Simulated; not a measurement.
**TaOs3: single points about a listed cell**

Aim: see how energy, forces, stress and gap of TaOs3 answer to moves of single atoms, further strains and shifts, swapped elements, distortions that keep the symmetry, other functionals. Nothing is relaxed unless a step says so.

Program: an electronic-structure code. Level of theory: DFT PBE, scalar-relativistic, plane waves, PAW. These are calculated values, not measurements.

### 1 Starting point

The structure is hexagonal, space group P-6m2 (No. 187). The conventional cell has a = 2.788 Å, b = 2.788 Å, c = 9.087 Å, α = 90.00°, β = 90.00°, γ = 120.00°. Ta (site symmetry -6m2) is surrounded by 6 Ta at 2.79 Å and 6 Os at 2.89 Å. Os (site symmetry -6m2) is surrounded by 12 Os at 2.68 to 2.79 Å. Os (site symmetry 3m) has 9 Os at 2.68 to 2.79 Å and 3 Ta at 2.89 Å as nearest neighbours.

Coordinates:

```cif
data_structure
_symmetry_space_group_name_H-M 'P 1'
_symmetry_Int_Tables_number 1
_cell_length_a 2.7876
_cell_length_b 2.7876
_cell_length_c 9.0870
_cell_angle_alpha 90.000
_cell_angle_beta 90.000
_cell_angle_gamma 120.000
_cell_volume 61.15
loop_
_atom_site_label
_atom_site_type_symbol
_atom_site_fract_x
_atom_site_fract_y
_atom_site_fract_z
_atom_site_occupancy
Ta1 Ta 0.66667 0.33333 0.00000 1
Os1 Os 0.66667 0.33333 0.50000 1
Os2 Os 0.33333 0.66667 0.26479 1
Os3 Os 0.33333 0.66667 0.73521 1
```

The structure comes from the Materials Project (structure only).

### 2 A change within the space group

Against the listed cell: strain xx, yy, zz, yz, xz, xy = -2.1, -2.1, -0.6, +0.0, +0.0, +0.0 %; atoms moved by 0.25 Å root mean square, at most 0.35 Å.

input.yaml

```yaml
crystal:
  lattice:
    - [2.7296069959, 0.0, 0.0]
    - [-1.364803498, 2.3639090008, 0.0]
    - [0.0, 0.0, 9.0341007357]
  atoms:
    - { symbol: Ta, position: [0.66666667, 0.33333333, 0.0] }
    - { symbol: Os, position: [0.66666667, 0.33333333, 0.5] }
    - { symbol: Os, position: [0.33333333, 0.66666667, 0.2258783411] }
    - { symbol: Os, position: [0.33333333, 0.66666667, 0.7741216589] }
basis:
  ecutwfc: 420
kpoints:
  mp_grid: { grid: [18, 18, 6] }
hamiltonian:
  xc: pbe
scf:
  occupations: { method: gaussian, width: 0.1 }
output:
  forces: true
  stress: true
  eigenvalues: true
  populations: true
```

The log of the run (excerpt; [...] marks lines left out):

```text
Warning: RAYON_NUM_THREADS=1 ignored (pool sized by the plan → 1); use --threads N
[...]
Pseudopotentials: kind: paw
Pseudopotential: Ta, paw, valence charge 13, recommended cutoff 420 eV (normal), Ta.paw
Pseudopotential: Os, paw, valence charge 16, recommended cutoff 420 eV (normal), Os.paw
Functional definition: PBE
[...]
Crystal: 4 atoms, lattice volume = 58.293 Å³
Basis set: ecut = 420 eV, 1165 PW (Γ), exchange–correlation on 40×40×128 points (8 copies of the dense FFT grid, shifted against one another)
Bands: 37, of which v1, the nominal top of the filled ones, is band 31 counted from 1 (30 counted from 0)
Symmetry: 12 space group operations
Space group: P-6m2 (ITA 187), of the structure as read, at distance tolerance 3.9e-5 Å
k-points: 148 of 1944 (time reversal used)
[...]
SCF iter   1: F=—  HF=-44083.656149 eV  |F-HF|=—  |Δ(HF+E_count)|=         —  Δρ=9.41e-3  dr2=6.55e-2  ethr=1.77e-3  ⟨swp⟩=5.3  Hψ=18923  notcnv=0
[...]
SCF iter   6: F=-44083.651647 eV  HF=-44083.651647 eV  |F-HF|=2.59e-8  |Δ(HF+E_count)|=   8.39e-9  Δρ=5.34e-6  dr2=3.55e-8  ethr=1.64e-10  ⟨swp⟩=7.4  Hψ=20848  notcnv=0
[...]
SCF converged after 6 iterations
Free energy (F): -44083.651647 eV
[...]
E sigma→0 (E₀):  -44083.639395 eV
Entropy (-TS):   -0.024504 eV (-6.126 meV/atom)
Fermi energy:    24.250032 eV
[...]
--- Forces (eV/Å), atoms counted from 1 ---
  atom   1  Ta    -0.00000000     0.00000000     0.00000000
  atom   2  Os     0.00000000    -0.00000000     0.00000000
  atom   3  Os    -0.00000000    -0.00000000     5.30506370
  atom   4  Os     0.00000000    -0.00000000    -5.30506370
[...]
--- Stress (GPa, compression-positive) ---
       29.994528      -0.000000      -0.000000
       -0.000000      29.994528       0.000000
       -0.000000       0.000000      19.604601
  P = ⅓ Tr σ = 26.5312 GPa (265.312 kbar)
--- Band table (eV; the first three rows and the last of 148) ---
[...]
--- Löwdin populations: 4 sites ---
  site symbol       q [e]
     0     Ta     13.0046
     1     Os     15.8355
     2     Os     15.8146
     3     Os     15.8146
  spilling = 0.008699 (of n_electrons = 61.000000)
```

It took 11 s on 1 thread of an x86-64 CPU, shared host; peak memory 0.54 GiB.

By site:

| atom | Löwdin electrons |
| --- | --- |
| Ta1 | 13.00 |
| Os2 | 15.84 |
| Os3 | 15.81 |
| Os4 | 15.81 |

The Löwdin counts miss 0.53 of the 61 electrons, which the atomic orbitals do not span, so they are no charges.

### 3 A distortion that keeps the symmetry

What differs from the listed cell: strain xx, yy, zz, yz, xz, xy = -0.9, -0.9, -2.4, +0.0, +0.0, +0.0 %; atoms moved by 0.03 Å root mean square, at most 0.04 Å.

input.yaml

```yaml
crystal:
  lattice:
    - [2.7617206753, 0.0, 0.0]
    - [-1.3808603377, 2.391720263, 0.0]
    - [0.0, 0.0, 8.8661732159]
  atoms:
    - { symbol: Ta, position: [0.66666667, 0.33333333, 0.0] }
    - { symbol: Os, position: [0.66666667, 0.33333333, 0.5] }
    - { symbol: Os, position: [0.33333333, 0.66666667, 0.2694549191] }
    - { symbol: Os, position: [0.33333333, 0.66666667, 0.7305450809] }
basis:
  ecutwfc: 420
kpoints:
  mp_grid: { grid: [18, 18, 6] }
hamiltonian:
  xc: pbe
scf:
  occupations: { method: gaussian, width: 0.1 }
output:
  forces: true
  stress: true
  eigenvalues: true
  populations: true
```

The log of the run (excerpt; [...] marks lines left out):

```text
Warning: RAYON_NUM_THREADS=1 ignored (pool sized by the plan → 1); use --threads N
[...]
[... 4 set-up lines as earlier in the session ...]
[...]
Crystal: 4 atoms, lattice volume = 58.563 Å³
Basis set: ecut = 420 eV, 1151 PW (Γ), exchange–correlation on 40×40×120 points (8 copies of the dense FFT grid, shifted against one another)
Bands: 37, of which v1, the nominal top of the filled ones, is band 31 counted from 1 (30 counted from 0)
[... 2 set-up lines as earlier in the session ...]
k-points: 148 of 1944 (time reversal used)
[...]
SCF converged after 7 iterations
Free energy (F): -44085.620791 eV
[...]
E sigma→0 (E₀):  -44085.615595 eV
Entropy (-TS):   -0.010392 eV (-2.598 meV/atom)
Fermi energy:    24.518835 eV
[...]
--- Forces (eV/Å), atoms counted from 1 ---
  atom   1  Ta    -0.00000000    -0.00000000     0.00000000
  atom   2  Os    -0.00000000     0.00000000     0.00000000
  atom   3  Os     0.00000000     0.00000000    -1.24860388
  atom   4  Os     0.00000000     0.00000000     1.24860388
[...]
--- Stress (GPa, compression-positive) ---
       12.218445       0.000000       0.000000
        0.000000      12.218445       0.000000
        0.000000       0.000000      25.629504
  P = ⅓ Tr σ = 16.6888 GPa (166.888 kbar)
--- Band table (eV; the first three rows and the last of 148) ---
[...]
--- Löwdin populations: 4 sites ---
  site symbol       q [e]
     0     Ta     12.9731
     1     Os     15.7884
     2     Os     15.8073
     3     Os     15.8073
  spilling = 0.010230 (of n_electrons = 61.000000)
```

It took 12 s on 1 thread of an x86-64 CPU, shared host; peak memory 0.54 GiB.

Site by site:

| atom | Löwdin electrons |
| --- | --- |
| Ta1 | 12.97 |
| Os2 | 15.79 |
| Os3 | 15.81 |
| Os4 | 15.81 |

The Löwdin counts miss 0.62 of the 61 electrons, which the atomic orbitals do not span, so they are no charges.

### 4 Substitution of an element, cell strained: Ta → Au, first probe

The change: Au takes all sites of Ta, and lengths are scaled by 0.966 as a first guess of the size; strain xx, yy, zz, yz, xz, xy = -2.9, -2.9, -2.9, +0.0, +0.0, +0.0 %.

input.yaml

```yaml
crystal:
  lattice:
    - [2.61585949, 0.0, 0.0]
    - [-1.307929745, 2.2654007711, 0.0]
    - [0.0, 0.0, 8.5270091848]
  atoms:
    - { symbol: Au, position: [0.66666667, 0.33333333, 0.0] }
    - { symbol: Os, position: [0.66666667, 0.33333333, 0.5] }
    - { symbol: Os, position: [0.33333333, 0.66666667, 0.264786] }
    - { symbol: Os, position: [0.33333333, 0.66666667, 0.735214] }
basis:
  ecutwfc: 420
kpoints:
  mp_grid: { grid: [9, 9, 2] }
hamiltonian:
  xc: pbe
scf:
  occupations: { method: gaussian, width: 0.1 }
output:
  forces: true
  stress: true
  eigenvalues: true
```

The log of the run (excerpt; [...] marks lines left out):

```text
Warning: RAYON_NUM_THREADS=1 ignored (pool sized by the plan → 1); use --threads N
[...]
[... 1 set-up line as earlier in the session ...]
Pseudopotential: Au, paw, valence charge 19, recommended cutoff 420 eV (normal), Au.paw
[... 2 set-up lines as earlier in the session ...]
[...]
Crystal: 4 atoms, lattice volume = 50.531 Å³
Basis set: ecut = 420 eV, 1019 PW (Γ), exchange–correlation on 36×36×120 points (8 copies of the dense FFT grid, shifted against one another)
Bands: 41, of which v1, the nominal top of the filled ones, is band 34 counted from 1 (33 counted from 0)
[... 1 set-up line as earlier in the session ...]
Space group: P-6m2 (ITA 187), of the structure as read, at distance tolerance 3.7e-5 Å
k-points: 24 of 162 (time reversal used)
[...]
SCF iter   1: F=—  HF=-47299.839705 eV  |F-HF|=—  |Δ(HF+E_count)|=         —  Δρ=1.24e-2  dr2=2.43e-1  ethr=1.77e-3  ⟨swp⟩=6.1  Hψ=3541  notcnv=0
[...]
SCF iter   6: F=-47299.822214 eV  HF=-47299.822214 eV  |F-HF|=1.94e-9  |Δ(HF+E_count)|=   1.59e-7  Δρ=9.76e-6  dr2=1.61e-8  ethr=1.49e-10  ⟨swp⟩=7.8  Hψ=3785  notcnv=0
[...]
SCF converged after 6 iterations
Free energy (F): -47299.822214 eV
[...]
E sigma→0 (E₀):  -47299.818674 eV
Entropy (-TS):   -0.007079 eV (-1.770 meV/atom)
Fermi energy:    29.850738 eV
[...]
--- Forces (eV/Å), atoms counted from 1 ---
  atom   1  Au     0.00000000    -0.00000000     0.00000000
  atom   2  Os     0.00000000    -0.00000000     0.00000000
  atom   3  Os    -0.00000000     0.00000000    -1.04557241
  atom   4  Os    -0.00000000     0.00000000     1.04557241
[...]
--- Stress (GPa, compression-positive) ---
       88.356875      -0.000000       0.000000
       -0.000000      88.356875       0.000000
        0.000000       0.000000      87.482928
  P = ⅓ Tr σ = 88.0656 GPa (880.656 kbar)
--- Band table (eV; the first three rows and the last of 24) ---
[...]
```

Wall time 1.7 s (1 thread of an x86-64 CPU, shared host); peak memory 0.38 GiB.

### 5 Substitution of an element, cell strained: Ta → Au

input.yaml: that of step 4 with these lines changed.

```diff
@@ -13,3 +13,3 @@
 kpoints:
-  mp_grid: { grid: [9, 9, 2] }
+  mp_grid: { grid: [18, 18, 6] }
 hamiltonian:
```

The log of the run (excerpt; [...] marks lines left out):

```text
Warning: RAYON_NUM_THREADS=1 ignored (pool sized by the plan → 1); use --threads N
[...]
[... 4 set-up lines as earlier in the session ...]
[...]
Crystal: 4 atoms, lattice volume = 50.531 Å³
Basis set: ecut = 420 eV, 1019 PW (Γ), exchange–correlation on 36×36×120 points (8 copies of the dense FFT grid, shifted against one another)
Bands: 41, of which v1, the nominal top of the filled ones, is band 34 counted from 1 (33 counted from 0)
[... 2 set-up lines as earlier in the session ...]
k-points: 148 of 1944 (time reversal used)
[...]
SCF iter   1: F=—  HF=-47299.824247 eV  |F-HF|=—  |Δ(HF+E_count)|=         —  Δρ=1.35e-2  dr2=2.37e-1  ethr=1.77e-3  ⟨swp⟩=6.0  Hψ=21761  notcnv=0  defer=3
[...]
SCF iter   7: F=-47299.807997 eV  HF=-47299.807997 eV  |F-HF|=5.59e-8  |Δ(HF+E_count)|=   3.04e-7  Δρ=8.42e-6  dr2=6.97e-8  ethr=1.49e-10  ⟨swp⟩=7.8  Hψ=25037  notcnv=0
[...]
SCF converged after 7 iterations
Free energy (F): -47299.807997 eV
[...]
E sigma→0 (E₀):  -47299.805370 eV
Entropy (-TS):   -0.005255 eV (-1.314 meV/atom)
Fermi energy:    29.724868 eV
[...]
--- Forces (eV/Å), atoms counted from 1 ---
  atom   1  Au    -0.00000000    -0.00000000     0.00000000
  atom   2  Os     0.00000000    -0.00000000     0.00000000
  atom   3  Os    -0.00000000     0.00000000    -0.93234073
  atom   4  Os    -0.00000000     0.00000000     0.93234073
[...]
--- Stress (GPa, compression-positive) ---
       89.874290       0.000000       0.000000
       -0.000000      89.874290       0.000000
        0.000000       0.000000      83.901025
  P = ⅓ Tr σ = 87.8832 GPa (878.832 kbar)
--- Band table (eV; the first three rows and the last of 148) ---
[...]
```

Run time: 9.8 s. Hardware: 1 thread of an x86-64 CPU, shared host; peak memory 0.53 GiB.

### 6 Functional and cell changed: r2SCAN

The change: strain xx, yy, zz, yz, xz, xy = -3.5, -3.5, -0.5, +0.0, +0.0, +0.0 %; atoms moved by 0.15 Å root mean square, at most 0.21 Å.

input.yaml

```yaml
crystal:
  lattice:
    - [2.6901339317, 0.0, 0.0]
    - [-1.3450669659, 2.3297243244, 0.0]
    - [0.0, 0.0, 9.0417338047]
  atoms:
    - { symbol: Ta, position: [0.66666667, 0.33333333, 0.0] }
    - { symbol: Os, position: [0.66666667, 0.33333333, 0.5] }
    - { symbol: Os, position: [0.33333333, 0.66666667, 0.2881305953] }
    - { symbol: Os, position: [0.33333333, 0.66666667, 0.7118694047] }
basis:
  ecutwfc: 500
kpoints:
  mp_grid: { grid: [18, 18, 6] }
hamiltonian:
  xc: r2scan
scf:
  occupations: { method: gaussian, width: 0.1 }
output:
  forces: true
  stress: true
  eigenvalues: true
  populations: true
```

The log of the run (excerpt; [...] marks lines left out):

```text
Warning: RAYON_NUM_THREADS=1 ignored (pool sized by the plan → 1); use --threads N
[...]
[... 1 set-up line as earlier in the session ...]
Pseudopotential: Ta, paw, valence charge 13, recommended cutoff 500 eV (meta_gga), Ta.paw
Pseudopotential: Os, paw, valence charge 16, recommended cutoff 500 eV (meta_gga), Os.paw
Functional definition: r2SCAN
[...]
Crystal: 4 atoms, lattice volume = 56.667 Å³
Basis set: ecut = 500 eV, 1413 PW (Γ), exchange–correlation on 80×80×288 points (64 copies of the dense FFT grid, shifted against one another)
Bands: 37, of which v1, the nominal top of the filled ones, is band 31 counted from 1 (30 counted from 0)
[... 1 set-up line as earlier in the session ...]
Space group: P-6m2 (ITA 187), of the structure as read, at distance tolerance 3.8e-5 Å
k-points: 148 of 1944 (time reversal used)
[...]
SCF converged after 8 iterations
Free energy (F): -44135.738260 eV
[...]
E sigma→0 (E₀):  -44135.734341 eV
Entropy (-TS):   -0.007838 eV (-1.960 meV/atom)
Fermi energy:    25.376920 eV
[...]
--- Forces (eV/Å), atoms counted from 1 ---
  atom   1  Ta    -0.00000000    -0.00000000     0.00000000
  atom   2  Os    -0.00000000    -0.00000000     0.00000000
  atom   3  Os     0.00000000     0.00000000    -5.92095949
  atom   4  Os     0.00000000     0.00000000     5.92095949
[...]
--- Stress (GPa, compression-positive) ---
       37.973257       0.000000       0.000000
        0.000000      37.973257       0.000000
        0.000000       0.000000      47.150386
  P = ⅓ Tr σ = 41.0323 GPa (410.323 kbar)
--- Band table (eV; the first three rows and the last of 148) ---
[...]
--- Löwdin populations: 4 sites ---
  site symbol       q [e]
     0     Ta     12.9634
     1     Os     15.7735
     2     Os     15.8263
     3     Os     15.8263
  spilling = 0.010007 (of n_electrons = 61.000000)
```

It took 27 s on 1 thread of an x86-64 CPU, shared host; peak memory 0.66 GiB.

Per atom:

| atom | Löwdin electrons |
| --- | --- |
| Ta1 | 12.96 |
| Os2 | 15.77 |
| Os3 | 15.83 |
| Os4 | 15.83 |

The Löwdin counts miss 0.61 of the 61 electrons, which the atomic orbitals do not span, so they are no charges.

### 7 A distortion that keeps the symmetry

The change: strain xx, yy, zz, yz, xz, xy = +1.7, +1.7, +7.7, +0.0, +0.0, +0.0 %; atoms moved by 0.06 Å root mean square, at most 0.08 Å.

input.yaml

```yaml
crystal:
  lattice:
    - [2.8351472652, 0.0, 0.0]
    - [-1.4175736327, 2.4553095552, 0.0]
    - [0.0, 0.0, 9.7870484785]
  atoms:
    - { symbol: Ta, position: [0.66666667, 0.33333333, 0.0] }
    - { symbol: Os, position: [0.66666667, 0.33333333, 0.5] }
    - { symbol: Os, position: [0.33333333, 0.66666667, 0.2554481619] }
    - { symbol: Os, position: [0.33333333, 0.66666667, 0.7445518381] }
basis:
  ecutwfc: 420
kpoints:
  mp_grid: { grid: [18, 18, 6] }
hamiltonian:
  xc: pbe
scf:
  occupations: { method: gaussian, width: 0.1 }
output:
  forces: true
  stress: true
  eigenvalues: true
```

The log of the run (excerpt; [...] marks lines left out):

```text
Warning: RAYON_NUM_THREADS=1 ignored (pool sized by the plan → 1); use --threads N
[...]
[... 4 set-up lines as earlier in the session ...]
[...]
Crystal: 4 atoms, lattice volume = 68.129 Å³
Basis set: ecut = 420 eV, 1329 PW (Γ), exchange–correlation on 40×40×144 points (8 copies of the dense FFT grid, shifted against one another)
Bands: 37, of which v1, the nominal top of the filled ones, is band 31 counted from 1 (30 counted from 0)
[... 1 set-up line as earlier in the session ...]
Space group: P-6m2 (ITA 187), of the structure as read, at distance tolerance 4.1e-5 Å
k-points: 148 of 1944 (time reversal used)
[...]
the search or the solves at the SCF's close seem to have found levels that the self-consistency loop had missed (the run counts 1). By its estimate they hold under 1e-12 electrons; where the run keeps them, the occupations were computed again with them
[...]
SCF converged after 6 iterations
Free energy (F): -44084.718458 eV
[...]
E sigma→0 (E₀):  -44084.711766 eV
Entropy (-TS):   -0.013384 eV (-3.346 meV/atom)
Fermi energy:    20.344759 eV
[...]
--- Forces (eV/Å), atoms counted from 1 ---
  atom   1  Ta     0.00000000    -0.00000000     0.00000000
  atom   2  Os     0.00000000    -0.00000000     0.00000000
  atom   3  Os     0.00000000     0.00000000     1.38286684
  atom   4  Os     0.00000000     0.00000000    -1.38286684
[...]
--- Stress (GPa, compression-positive) ---
      -21.548150       0.000000       0.000000
        0.000000     -21.548150       0.000000
        0.000000       0.000000     -42.258968
  P = ⅓ Tr σ = -28.4518 GPa (-284.518 kbar)
--- Band table (eV; the first three rows and the last of 148) ---
[...]
```

Wall time 14 s (1 thread of an x86-64 CPU, shared host); peak memory 0.58 GiB.

### 8 One atom moved

Against the listed cell: atom 3 (Os) moved by 0.09 Å.

input.yaml

```yaml
crystal:
  lattice:
    - [2.7876457811, 0.0, 0.0]
    - [-1.3938228906, 2.4141720632, 0.0]
    - [0.0, 0.0, 9.086987]
  atoms:
    - { symbol: Ta, position: [0.66666667, 0.33333333, 0.0] }
    - { symbol: Os, position: [0.66666667, 0.33333333, 0.5] }
    - { symbol: Os, position: [0.3463914193, 0.6929406879, 0.2718125315] }
    - { symbol: Os, position: [0.33333333, 0.66666667, 0.735214] }
basis:
  ecutwfc: 420
kpoints:
  mp_grid: { grid: [15, 15, 4] }
hamiltonian:
  xc: pbe
scf:
  occupations: { method: gaussian, width: 0.1 }
output:
  forces: true
  stress: true
  eigenvalues: true
```

The log of the run (excerpt; [...] marks lines left out):

```text
Warning: RAYON_NUM_THREADS=1 ignored (pool sized by the plan → 1); use --threads N
[...]
[... 4 set-up lines as earlier in the session ...]
[...]
Crystal: 4 atoms, lattice volume = 61.154 Å³
Basis set: ecut = 420 eV, 1195 PW (Γ), exchange–correlation on 40×40×128 points (8 copies of the dense FFT grid, shifted against one another)
Bands: 37, of which v1, the nominal top of the filled ones, is band 31 counted from 1 (30 counted from 0)
Symmetry: 1 space group operations
Space group: P1 (ITA 1), of the structure as read, at distance tolerance 3.9e-5 Å
k-points: 451 of 900 (time reversal used)
[...]
SCF iter   1: F=—  HF=-44085.773865 eV  |F-HF|=—  |Δ(HF+E_count)|=         —  Δρ=1.13e-2  dr2=8.38e-2  ethr=1.77e-3  ⟨swp⟩=5.1  Hψ=55666  notcnv=0
[...]
SCF iter   6: F=-44085.768716 eV  HF=-44085.768716 eV  |F-HF|=5.39e-8  |Δ(HF+E_count)|=   1.89e-7  Δρ=9.54e-6  dr2=8.60e-8  ethr=1.64e-10  ⟨swp⟩=6.2  Hψ=68619  notcnv=0
[...]
SCF converged after 6 iterations
Free energy (F): -44085.768716 eV
[...]
E sigma→0 (E₀):  -44085.762362 eV
Entropy (-TS):   -0.012708 eV (-3.177 meV/atom)
Fermi energy:    23.296933 eV
[...]
--- Forces (eV/Å), atoms counted from 1 ---
  atom   1  Ta    -0.00015946     0.04147210     0.29190940
  atom   2  Os    -0.00141472     0.41427651     0.66393622
  atom   3  Os     0.00134093    -0.40479510    -0.97338145
  atom   4  Os     0.00023322    -0.05095595     0.01745501
[...]
--- Stress (GPa, compression-positive) ---
       -1.457157       0.001320      -0.005763
        0.001320      -0.683638       1.819892
       -0.005763       1.819891       2.619986
  P = ⅓ Tr σ = 0.1597 GPa (1.597 kbar)
--- Band table (eV; the first three rows and the last of 451) ---
[...]
```

Wall time 30 s (1 thread of an x86-64 CPU, shared host); peak memory 0.96 GiB.

### 9 Results

```
step                                                case  energy (meV/atom)  pressure (GPa)  largest force (eV/Å)  gap on the mesh (eV)
   2                     a change within the space group               +0.0            26.5                  5.31                  0.00
   3                a distortion that keeps the symmetry             -494.1            16.7                  1.25                  0.00
   5  substitution of an element, cell strained: Ta → Au                n/a            87.9                  0.93                  0.00
   6                 functional and cell changed: r2SCAN                n/a            41.0                  5.92                  0.00
   7                a distortion that keeps the symmetry             -268.1           -28.5                  1.38                  0.00
   8                                      one atom moved            -530.7*             0.2                  1.05                  0.00
```

Energies are counted from step 2, with the smearing taken to zero; a star marks another k mesh, which can shift energies by itself, so starred rows don't rank against the others. Other atoms or functionals have another zero of energy (n/a). A gap of 0.00 means none on the mesh at this level.

Among the distorted cells of the listed formula and level the largest force, 5.31 eV/Å, comes in step 2, shared by 2 atoms. The pressure is 26.5 GPa in the smallest cell and -28.5 GPa in the largest; between them shape and moved atoms count too. The distorted cells of the listed formula and level show no gap on the mesh. Spin-orbit coupling is left out for Au, Os, Ta.
